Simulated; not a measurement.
# Ge2Mo: further runs on a relaxed guess, part 3 of 3

This session takes a relaxed cell of Ge2Mo and sets out to see whether it has a gap, which orbitals make up the states near it and how charge is shared, tighten the relaxation and test it by its phonons.

DFT PBE, scalar-relativistic, plane waves, PAW. Earlier steps stand in the parts before.

## (4) Variant: xc rpbe, scf.algorithm density_mixing, ecutwfc left out

The input, input.yaml:

```yaml
crystal:
  lattice:
    - [-1.6676115512, 1.6676115512, 4.1534739383]
    - [1.6676115512, -1.6676115512, 4.1534739383]
    - [1.6676115512, 1.6676115512, -4.1534739383]
  atoms:
    - { symbol: Ge, position: [0.6618287246, 0.6618287246, 0.0] }
    - { symbol: Ge, position: [0.3381712754, 0.3381712754, 0.0] }
    - { symbol: Mo, position: [0.0, 0.0, 0.0] }
kpoints:
  mp_grid: { grid: [20, 20, 20] }
hamiltonian:
  xc: rpbe
scf:
  occupations: { method: fermi_dirac, width: 0.15 }
  algorithm: density_mixing
output:
  forces: true
  eigenvalues: true
  stress: true
```

The run is started by

```console
dft run input.yaml --threads 1 --pin off --max-ram 2560MiB --backend cpu --events-out ev --progress --plain --runs-dir out
```

The program printed, cut to the lines that bear on the results:

```text
Warning: RAYON_NUM_THREADS=1 ignored (pool sized by the plan → 1); use --threads N
[...]
Pseudopotentials: kind: paw
Pseudopotential: Ge, paw, valence charge 14, recommended cutoff 420 eV (normal), Ge.paw
Pseudopotential: Mo, paw, valence charge 14, recommended cutoff 420 eV (normal), Mo.paw
Functional definition: RPBE
[...]
Crystal: 3 atoms, lattice volume = 46.202 Å³
[...]
Fermi energy:    16.673970 eV
[...]
--- Forces (eV/Å), atoms counted from 1 ---
  atom   1  Ge     0.00000000     0.00000000     0.03451785
  atom   2  Ge     0.00000000    -0.00000000    -0.03451785
  atom   3  Mo    -0.00000000     0.00000000     0.00000000
[...]
--- Stress (GPa, compression-positive) ---
        2.712063      -0.000000      -0.000000
       -0.000000       2.712063       0.000000
       -0.000000      -0.000000       2.801404
  P = ⅓ Tr σ = 2.7418 GPa (27.418 kbar)
--- Band table (eV; the first three rows and the last of 641) ---
[... band rows left out ...]
[...]
```

Run time: 40 s. Hardware: 1 thread of AMD EPYC 7R43 (Zen 3), shared host; peak memory 0.85 GiB.

```tsv
run	ending	energy change	pressure (GPa)	gap (eV)	force (eV/Å)	cycles	time
step 3	converged	-	0.0	0.00	0.00	21	3.4 min
variant	converged	not comparable	2.7	0.00	0.03	6	40 s
```

After a change of functional the difference of the totals has no physical meaning; the pressure goes from 0.0 to 2.7 GPa and the largest force goes from 0.00 to 0.03 eV/Å. At this fixed cell a higher pressure means that this functional prefers a larger volume than the reference.

## (5) Zone-centre modes

The input, input.yaml:

```yaml
crystal:
  lattice:
    - [-1.6676115512, 1.6676115512, 4.1534739383]
    - [1.6676115512, -1.6676115512, 4.1534739383]
    - [1.6676115512, 1.6676115512, -4.1534739383]
  atoms:
    - { symbol: Ge, position: [0.6618287246, 0.6618287246, 0.0] }
    - { symbol: Ge, position: [0.3381712754, 0.3381712754, 0.0] }
    - { symbol: Mo, position: [0.0, 0.0, 0.0] }
basis:
  ecutwfc: 420
kpoints:
  mp_grid: { grid: [20, 20, 20] }
hamiltonian:
  xc: pbe
scf:
  occupations: { method: fermi_dirac, width: 0.15 }
output:
  eigenvalues: true
phonons:
  method: dfpt
  eigenvectors: true
```

The run is started by

```console
dft run input.yaml --threads 1 --pin off --max-ram 2560MiB --backend cpu --events-out ev --progress --plain --runs-dir out
```

The program printed:

```text
Warning: RAYON_NUM_THREADS=1 ignored (pool sized by the plan → 1); use --threads N
zone centre: on kpoints.mp_grid the ground state, and the responses unless they are solved on pairs of k-points, stand on 1166 of the mesh's 8000 k-points, reduced under 4 symmetry operations, with k and −k counted as one. Each operation leaves every solved displacement unchanged or reverses it
Engine: dft, x86_64-unknown-linux-gnu
Pseudopotentials: kind: paw
Pseudopotential: Ge, paw, valence charge 14, recommended cutoff 420 eV (normal), Ge.paw
Pseudopotential: Mo, paw, valence charge 14, recommended cutoff 420 eV (normal), Mo.paw
Functional definition: PBE
  parameter kappa = 0.804
  parameter beta = 0.06672455060314922
  exchange = pbe_x(kappa = kappa, mu = beta*pi^2/3)
  correlation = pbe_c(beta = beta)
Crystal: 3 atoms, lattice volume = 46.202 Å³
Basis set: ecut = 420 eV, 897 PW (Γ), exchange–correlation on 64×64×64 points (8 copies of the dense FFT grid, shifted against one another)
Bands: 26, of which v1, the nominal top of the filled ones, is band 21 counted from 1 (20 counted from 0)
Symmetry: 16 space group operations
k-points: 1166 of 8000 (irreducible under 4 space group operations, time reversal used)
Non-local potential: Ge, projectors of the file, l = 0: 2, l = 1: 2, l = 2: 3, l = 3: 1
Non-local potential: Mo, projectors of the file, l = 0: 3, l = 1: 2, l = 2: 2, l = 3: 1
PAW form: soft (Blöchl's): semilocal exchange-correlation on the pseudo side does not see the compensation charge
PAW one-centre angular grid: Ge, 590 points (default); XC on 64 Gauss nodes
PAW one-centre angular grid: Mo, 590 points (default); XC on 64 Gauss nodes
Initial density: superposition of atomic densities (neutral atoms: chi_scale 0, normalization atom), corrected by the library's trained network
Initial wavefunctions: pseudopotential atomic-orbital guess
Functional: x = pbe(κ = 0.804, μ = 0.2195149727645171), c = pbe(β = 0.06672455060314922)
SCF iter   1: F=—  HF=-13546.435079 eV  |F-HF|=—  |Δ(HF+E_count)|=         —  Δρ=2.78e-3  dr2=1.53e-3  ethr=1.77e-3  ⟨swp⟩=4.9  Hψ=115493  notcnv=0
preconditioner: auto → Kerker (q_TF=auto, 2.685 Å⁻¹)  [metal: Δε(μ)=0.001 eV  Ē_g=19.512 eV  σ=0.150 eV  W_gap=0.00  n_scr=14 (ndim 8)  ℏωp=31.9 eV  f_vac=0.000  D(μ)=0.82/eV (n_scr^D=2)]
SCF iter   2: F=—  HF=-13546.436678 eV  |F-HF|=—  |Δ(HF+E_count)|=   1.60e-3  Δρ=1.61e-3  dr2=5.94e-4  ethr=3.64e-6  ⟨swp⟩=2.0  Hψ=47297  notcnv=0
SCF iter   3: F=—  HF=-13546.436913 eV  |F-HF|=—  |Δ(HF+E_count)|=   2.35e-4  Δρ=2.48e-4  dr2=5.05e-5  ethr=1.41e-6  ⟨swp⟩=2.8  Hψ=51670  notcnv=0
SCF iter   4: F=—  HF=-13546.436895 eV  |F-HF|=—  |Δ(HF+E_count)|=   1.80e-5  Δρ=1.18e-4  dr2=6.33e-6  ethr=1.20e-7  ⟨swp⟩=2.0  Hψ=49252  notcnv=0
SCF iter   5: F=—  HF=-13546.436894 eV  |F-HF|=—  |Δ(HF+E_count)|=   7.35e-7  Δρ=3.32e-5  dr2=3.60e-7  ethr=1.51e-8  ⟨swp⟩=3.0  Hψ=55354  notcnv=0
SCF iter   6: F=—  HF=-13546.436895 eV  |F-HF|=—  |Δ(HF+E_count)|=   7.59e-7  Δρ=7.96e-6  dr2=1.96e-8  ethr=8.57e-10  ⟨swp⟩=2.1  Hψ=38592  notcnv=0
SCF iter   7: F=—  HF=-13546.436895 eV  |F-HF|=—  |Δ(HF+E_count)|=   4.77e-9  Δρ=2.65e-6  dr2=3.89e-9  ethr=4.66e-11  ⟨swp⟩=2.0  Hψ=50193  notcnv=0
SCF iter   8: F=—  HF=-13546.436895 eV  |F-HF|=—  |Δ(HF+E_count)|=  9.22e-10  Δρ=7.13e-7  dr2=2.46e-10  ethr=9.25e-12  ⟨swp⟩=2.0  Hψ=51733  notcnv=0
SCF iter   9: F=—  HF=-13546.436895 eV  |F-HF|=—  |Δ(HF+E_count)|=  4.37e-11  Δρ=1.77e-7  dr2=1.96e-11  ethr=1.00e-12  ⟨swp⟩=2.4  Hψ=53483  notcnv=0
SCF iter  10: F=-13546.436895 eV  HF=-13546.436895 eV  |F-HF|=1.82e-12  |Δ(HF+E_count)|=    0.00e0  Δρ=3.61e-8  dr2=6.19e-13  ethr=1.00e-12  ⟨swp⟩=5.0  Hψ=116275  notcnv=0
SCF 1 converged in 10 iterations: F = -13546.436895 eV  dr2 = 6.19e-13
DFPT response loops at Γ: preconditioner auto → Kerker (q_TF=auto, 2.685 Å⁻¹) (partly filled bands, converged f_vac=0.000); β = 1.00, the filter's whole step (`scf.mixing.beta` (0.50) is not read by the response loops under this deck's `scf.mixing.preconditioner`; to damp them name `kerker` or `kerker_dos`, under which they read `scf.mixing.beta`, and type it under 1.00, their step now; both keys bind the ground state too); Broyden in place of MSR1
the response loops of the zone centre start from zero, take more passes and end by a threshold: the memory limit or budget leaves too little room for the subspace of the ground state's own states beside the solves, or none could be made (phonons.method)
```

It took 12 min on 1 thread of AMD EPYC 7R43 (Zen 3), shared host.

The run hit its time limit, so its numbers aren't used.

## (6) Outcome

This closing draws on all 3 parts.

| quantity | value |
| --- | --- |
| gap | none (metal) |
| states at the Fermi level | 0.64 per eV per cell |
| Bader charges | Ge -0.16, Mo +0.32 e |

**Reading.** It comes out metallic. Of the projected weight within 0.25 eV of the Fermi level, the largest part is Mo 4d (75 %). Bader charges reach 0.3 e, so charge transfer in this metal is small.
